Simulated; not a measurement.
**ClH₃OSiZn: a spread of methods and bases**

How do the results and run time of ClH₃OSiZn respond when the settings are drawn wide?

The runs use an electronic-structure code, Gaussian basis; the settings change from run to run.

## 1. The relaxed structure

An earlier PBE0-D4 in a triple-zeta def2 set relaxation fixed the geometry.

SMILES `[SiH3][O][Zn][Cl]`, 7 atoms, charge 0, spin multiplicity 1.

Atoms are counted from 1 here; the program's logs count them from 0.

Bond lengths: Si1–O2 1.626 Å, Si1–H5 1.491 Å, Si1–H6 1.491 Å, Si1–H7 1.486 Å, O2–Zn3 1.753 Å, Zn3–Cl4 2.078 Å. Angles: O2–Si1–H5 111.3°, O2–Si1–H6 111.3°, O2–Si1–H7 109.0°, H5–Si1–H6 107.7°, H5–Si1–H7 108.7°, H6–Si1–H7 108.7°, Si1–O2–Zn3 144.0°, O2–Zn3–Cl4 177.5°.

## 2. B97M-V/def2-TZVPP

Options: unrestricted orbitals, the search for lower states set to off.

Input file in.yaml:

```yaml
crystal:
  periodic: [false, false, false]
  atoms:
    - {symbol: Si, position_ang: [-0.558719, 1.023562, 0.338524]}
    - {symbol: O, position_ang: [-0.346416, -0.571740, 0.106146]}
    - {symbol: Zn, position_ang: [0.770339, -1.780793, -0.498529]}
    - {symbol: Cl, position_ang: [2.033482, -3.276727, -1.193349]}
    - {symbol: H, position_ang: [-0.495192, 1.771968, -0.949428]}
    - {symbol: H, position_ang: [0.487969, 1.583894, 1.240437]}
    - {symbol: H, position_ang: [-1.891463, 1.249836, 0.956209]}
basis:
  gaussian: {orbitals: def2-TZVPP}
magnetization: {spin_polarized: true, initial_magnetization: 0}
hamiltonian: {xc: {name: B97M-V}}
scf: {lower_state_search: off}
output: {forces: true}
```

Command:

```bash
> dft run in.yaml --threads 4 --pin off --events-out ev --progress --plain --max-ram 10444MiB
```

What it wrote:

```text
Functional definition: B97M-V
  name "B97M-V"
  cite "Mardirossian & Head-Gordon, J. Chem. Phys. 142, 074111 (2015) doi:10.1063/1.4907719"
  cite "Becke, J. Chem. Phys. 107, 8554 (1997) doi:10.1063/1.475007"
  cite "Vydrov & Van Voorhis, J. Chem. Phys. 133, 244103 (2010) doi:10.1063/1.3521275"
  # Of w^i u^j: cxij and so on, Table III.
  parameter cx00 = 1.000
  parameter cx01 = 1.308
  parameter cx02 = 1.901
  parameter cx10 = 0.416
  parameter cx11 = 3.070
  parameter css00 = 1.000
  parameter css02 = -1.855
  parameter css10 = -5.668
  parameter css32 = -20.497
  parameter css42 = -20.364
  parameter cos00 = 1.000
  parameter cos01 = 1.573
  parameter cos03 = -6.298
  parameter cos10 = 2.535
  parameter cos32 = -6.427
  parameter b = 6.0
  parameter c = 0.01
  gx(w, u) = cx00 + cx01*u + cx02*u^2 + (cx10 + cx11*u)*w
  gss(w, u) = css00 + css02*u^2 + css10*w + (css32*w^3 + css42*w^4)*u^2
  gos(w, u) = cos00 + cos01*u + cos03*u^3 + cos10*w + cos32*w^3*u^2
  exchange = spin_sum(e_x_unif_s*gx(b97_w, b97_u_x))
  correlation = spin_sum(e_c_pw_mod_same_spin*gss(b97_w, b97_u_same))
      + integral(e_c_pw_mod_opposite_spin*gos(b97_w_opposite, b97_u_opposite)) + vv10(b, c)
these checks for a lower state are left out or cut short: stability, starts, cluster_reference, orbital_swaps, neighbouring_geometries, increment
1409 factors; their error is unknown
mean field evaluation 1: about -70896.0500 eV, gradient 5.3e1 eV
mean field evaluation 2: about -70804.6124 eV, gradient 1.5e2 eV
mean field evaluation 4: about -70903.8551 eV, gradient 2.1e1 eV
mean field evaluation 8: about -70905.1016 eV, gradient 7.4e-2 eV
mean field evaluation 16: about -70905.0774 eV, gradient 1.6e-3 eV
mean field -70905.07735834 eV, -2605.7135317315 hartree, gradient 7.1e-6 eV, S^2 0.000000; 0 other end points of the search recorded, 0 dependent functions left out
the calculation of the forces begins
reference -70905.07743047 eV, -2605.7135343819 hartree; 36, 36 occupied and 185, 185 virtual orbitals, 1409 factors
Total energy: -70905.07743047 eV, -2605.7135343819 hartree
Atom 0 at    -0.558719     1.023562     0.338524 Å, force     0.050228    -0.214422    -0.041394 eV/Å
Atom 1 at    -0.346416    -0.571740     0.106146 Å, force     0.023971     0.132895     0.000766 eV/Å
Atom 2 at     0.770339    -1.780793    -0.498529 Å, force    -0.020589     0.063923     0.014860 eV/Å
Atom 3 at     2.033482    -3.276727    -1.193349 Å, force    -0.065520     0.063606     0.034780 eV/Å
Atom 4 at    -0.495192     1.771968    -0.949428 Å, force    -0.007680    -0.021999     0.071947 eV/Å
Atom 5 at     0.487969     1.583894     1.240437 Å, force    -0.060101    -0.012097    -0.044378 eV/Å
Atom 6 at    -1.891463     1.249836     0.956209 Å, force     0.079691    -0.011906    -0.036580 eV/Å
Dipole moment:     0.004541    -0.012696    -0.003141 e Å
Checks for a lower state left out: stability, starts, cluster_reference, orbital_swaps, neighbouring_geometries, increment
```

Wall time 8 s (4 threads of Arm Neoverse V1, shared host).

Largest force 0.224 eV/Å, dipole 0.07 D, ⟨S²⟩ 0.000.

## 3. B3LYP/def2-TZVPP

This run has finite nuclei, D3(BJ) dispersion.

in.yaml: that of step 2 with these lines changed.

```diff
@@ -11,6 +11,4 @@
 basis:
-  gaussian: {orbitals: def2-TZVPP}
-magnetization: {spin_polarized: true, initial_magnetization: 0}
-hamiltonian: {xc: {name: B97M-V}}
-scf: {lower_state_search: off}
+  gaussian: {orbitals: def2-TZVPP, nuclear_model: gaussian}
+hamiltonian: {xc: {name: B3LYP}, dispersion: d3bj}
 output: {forces: true}
```

Same command.

What it wrote:

```text
Functional definition: B3LYP
  name "B3LYP"
  cite "Stephens, Devlin, Chabalowski & Frisch, J. Phys. Chem. 98, 11623 (1994) doi:10.1021/j100096a001"
  cite "Becke, Phys. Rev. A 38, 3098 (1988) doi:10.1103/PhysRevA.38.3098"
  cite "Lee, Yang & Parr, Phys. Rev. B 37, 785 (1988) doi:10.1103/PhysRevB.37.785"
  cite "Vosko, Wilk & Nusair, Can. J. Phys. 58, 1200 (1980) doi:10.1139/p80-159"
  parameter a0 = 0.2
  parameter ax = 0.72
  parameter ac = 0.81
  exchange = (1 - a0 - ax)*slater_x + ax*b88_x + a0*exact_x
  correlation = (1 - ac)*vwn_rpa_c + ac*lyp_c
1496 factors; their error is unknown
mean field evaluation 1: about -70914.4050 eV, gradient 7.5e1 eV
mean field evaluation 2: about -70857.3341 eV, gradient 1.9e2 eV
mean field evaluation 4: about -70922.2382 eV, gradient 2.2e1 eV
mean field evaluation 8: about -70922.8269 eV, gradient 5.5e-2 eV
mean field evaluation 16: about -70922.9267 eV, gradient 1.7e-5 eV
mean field -70922.92671851 eV, -2606.3694836188 hartree, gradient 1.7e-5 eV, S^2 0.000000; 0 other end points of the search recorded, 0 dependent functions left out
the calculation of the forces begins
reference -70922.92700001 eV, -2606.3694939640 hartree; 36, 36 occupied and 185, 185 virtual orbitals, 1496 factors
Total energy: -70923.18730320 eV, -2606.3790599298 hartree
Atom 0 at    -0.558719     1.023562     0.338524 Å, force    -0.048285     0.255503     0.043172 eV/Å
Atom 1 at    -0.346416    -0.571740     0.106146 Å, force    -0.083959    -0.012697     0.036635 eV/Å
Atom 2 at     0.770339    -1.780793    -0.498529 Å, force    -0.016036     0.019401     0.008967 eV/Å
Atom 3 at     2.033482    -3.276727    -1.193349 Å, force     0.132029    -0.158132    -0.072838 eV/Å
Atom 4 at    -0.495192     1.771968    -0.949428 Å, force    -0.003494    -0.050352     0.082989 eV/Å
Atom 5 at     0.487969     1.583894     1.240437 Å, force    -0.067325    -0.038274    -0.058736 eV/Å
Atom 6 at    -1.891463     1.249836     0.956209 Å, force     0.087070    -0.015449    -0.040190 eV/Å
Dipole moment:     0.006016     0.023204    -0.000718 e Å
```

Wall time 4.1 s (4 threads of Arm Neoverse V1, shared host); peak memory 0.66 GiB.

Largest force 0.264 eV/Å, dipole 0.12 D.

## 4. B97M-V/x2c-TZVPPall

Options: charge +1, multiplicity 2, relativity set to scalar.

in.yaml: that of step 3 with these lines changed.

```diff
@@ -11,4 +11,6 @@
 basis:
-  gaussian: {orbitals: def2-TZVPP, nuclear_model: gaussian}
-hamiltonian: {xc: {name: B3LYP}, dispersion: d3bj}
+  gaussian: {orbitals: x2c-TZVPPall}
+total_charge: 1
+magnetization: {spin_polarized: true, initial_magnetization: 1}
+hamiltonian: {xc: {name: B97M-V}, pseudopotentials: {relativity: scalar}}
 output: {forces: true}
```

The command is unchanged.

What it wrote:

```text
Functional definition: B97M-V
  name "B97M-V"
  cite "Mardirossian & Head-Gordon, J. Chem. Phys. 142, 074111 (2015) doi:10.1063/1.4907719"
  cite "Becke, J. Chem. Phys. 107, 8554 (1997) doi:10.1063/1.475007"
  cite "Vydrov & Van Voorhis, J. Chem. Phys. 133, 244103 (2010) doi:10.1063/1.3521275"
  # Of w^i u^j: cxij and so on, Table III.
  parameter cx00 = 1.000
  parameter cx01 = 1.308
  parameter cx02 = 1.901
  parameter cx10 = 0.416
  parameter cx11 = 3.070
  parameter css00 = 1.000
  parameter css02 = -1.855
  parameter css10 = -5.668
  parameter css32 = -20.497
  parameter css42 = -20.364
  parameter cos00 = 1.000
  parameter cos01 = 1.573
  parameter cos03 = -6.298
  parameter cos10 = 2.535
  parameter cos32 = -6.427
  parameter b = 6.0
  parameter c = 0.01
  gx(w, u) = cx00 + cx01*u + cx02*u^2 + (cx10 + cx11*u)*w
  gss(w, u) = css00 + css02*u^2 + css10*w + (css32*w^3 + css42*w^4)*u^2
  gos(w, u) = cos00 + cos01*u + cos03*u^3 + cos10*w + cos32*w^3*u^2
  exchange = spin_sum(e_x_unif_s*gx(b97_w, b97_u_x))
  correlation = spin_sum(e_c_pw_mod_same_spin*gss(b97_w, b97_u_same))
      + integral(e_c_pw_mod_opposite_spin*gos(b97_w_opposite, b97_u_opposite)) + vv10(b, c)
1416 factors; their error is unknown
mean field evaluation 1: about -71370.1047 eV, gradient 9.3e1 eV
mean field evaluation 2: about -71151.5095 eV, gradient 2.3e2 eV
mean field evaluation 4: about -71376.4157 eV, gradient 6.9e1 eV
mean field evaluation 8: about -71398.1598 eV, gradient 2.6e0 eV
mean field evaluation 16: about -71398.1812 eV, gradient 1.2e-1 eV
mean field evaluation 32: about -71398.1814 eV, gradient 8.4e-5 eV
mean field evaluation 64: about -71397.7883 eV, gradient 7.5e-2 eV
mean field -71398.18135936 eV, -2623.8347695309 hartree, gradient 3.2e-6 eV, S^2 0.755411; 7 other end points of the search recorded, 0 dependent functions left out
the calculation of the forces begins
reference -71398.18142511 eV, -2623.8347719471 hartree; 36, 35 occupied and 185, 186 virtual orbitals, 1416 factors
Total energy: -71398.18142511 eV, -2623.8347719471 hartree
Relativity: scalar
Atom 0 at    -0.558719     1.023562     0.338524 Å, force    -1.659763     0.479101     0.790480 eV/Å
Atom 1 at    -0.346416    -0.571740     0.106146 Å, force     0.264494     0.093333    -0.112279 eV/Å
Atom 2 at     0.770339    -1.780793    -0.498529 Å, force     0.456043    -0.694856    -0.263522 eV/Å
Atom 3 at     2.033482    -3.276727    -1.193349 Å, force    -0.273307     0.338345     0.151439 eV/Å
Atom 4 at    -0.495192     1.771968    -0.949428 Å, force     0.380092    -0.028555    -0.307704 eV/Å
Atom 5 at     0.487969     1.583894     1.240437 Å, force     0.479322    -0.047859    -0.086985 eV/Å
Atom 6 at    -1.891463     1.249836     0.956209 Å, force     0.353119    -0.139509    -0.171427 eV/Å
Dipole moment:    -0.193869     0.696113     0.146426 e Å
```

It took 71 s on 4 threads of Arm Neoverse V1, shared host; peak memory 0.88 GiB.

Largest force 1.900 eV/Å, ⟨S²⟩ 0.755.

## 5. revPBE0/cc-pVTZ

Options: multiplicity 3, coordinates scaled by 1.05, finite nuclei, D3(BJ) with three-body dispersion.

Input file in.yaml:

```yaml
crystal:
  periodic: [false, false, false]
  atoms:
    - {symbol: Si, position_ang: [-0.586655, 1.074740, 0.355450]}
    - {symbol: O, position_ang: [-0.363737, -0.600327, 0.111454]}
    - {symbol: Zn, position_ang: [0.808856, -1.869833, -0.523456]}
    - {symbol: Cl, position_ang: [2.135156, -3.440563, -1.253017]}
    - {symbol: H, position_ang: [-0.519951, 1.860567, -0.996899]}
    - {symbol: H, position_ang: [0.512367, 1.663089, 1.302459]}
    - {symbol: H, position_ang: [-1.986036, 1.312327, 1.004020]}
basis:
  gaussian: {orbitals: cc-pVTZ, nuclear_model: gaussian}
magnetization: {spin_polarized: true, initial_magnetization: 2}
hamiltonian: {xc: {name: revPBE0}, dispersion: d3bjatm}
```

The command is unchanged.

What it wrote:

```text
Functional definition: revPBE0
  name "revPBE0"
  cite "Zhang & Yang, Phys. Rev. Lett. 80, 890 (1998) doi:10.1103/PhysRevLett.80.890"
  cite "Adamo & Barone, J. Chem. Phys. 110, 6158 (1999) doi:10.1063/1.478522"
  cite "Perdew, Burke & Ernzerhof, Phys. Rev. Lett. 77, 3865 (1996) doi:10.1103/PhysRevLett.77.3865"
  parameter a = 0.25
  parameter kappa = 1.245
  parameter beta = 0.06672455060314922
  exchange = (1 - a)*pbe_x(kappa = kappa, mu = beta*pi^2/3) + a*exact_x
  correlation = pbe_c(beta = beta)
1545 factors; their error is unknown
mean field evaluation 1: about -70898.1945 eV, gradient 4.9e1 eV
mean field evaluation 2: about -70765.1739 eV, gradient 1.5e2 eV
mean field evaluation 4: about -70900.6299 eV, gradient 4.2e1 eV
mean field evaluation 8: about -70907.9414 eV, gradient 2.2e0 eV
mean field evaluation 16: about -70908.2481 eV, gradient 2.0e-1 eV
mean field evaluation 32: about -70908.2484 eV, gradient 6.5e-4 eV
mean field evaluation 64: about -70908.1961 eV, gradient 2.4e0 eV
mean field -70908.24836938 eV, -2605.8300642377 hartree, gradient 7.3e-6 eV, S^2 2.009333; 7 other end points of the search recorded, 0 dependent functions left out
reference -70908.24842073 eV, -2605.8300661247 hartree; 37, 35 occupied and 171, 173 virtual orbitals, 1545 factors
Total energy: -70908.52874049 eV, -2605.8403676858 hartree
```

It took 33 s on 4 threads of Arm Neoverse V1, shared host; peak memory 1.3 GiB.

⟨S²⟩ 2.009.

[end of part 1 of 2]
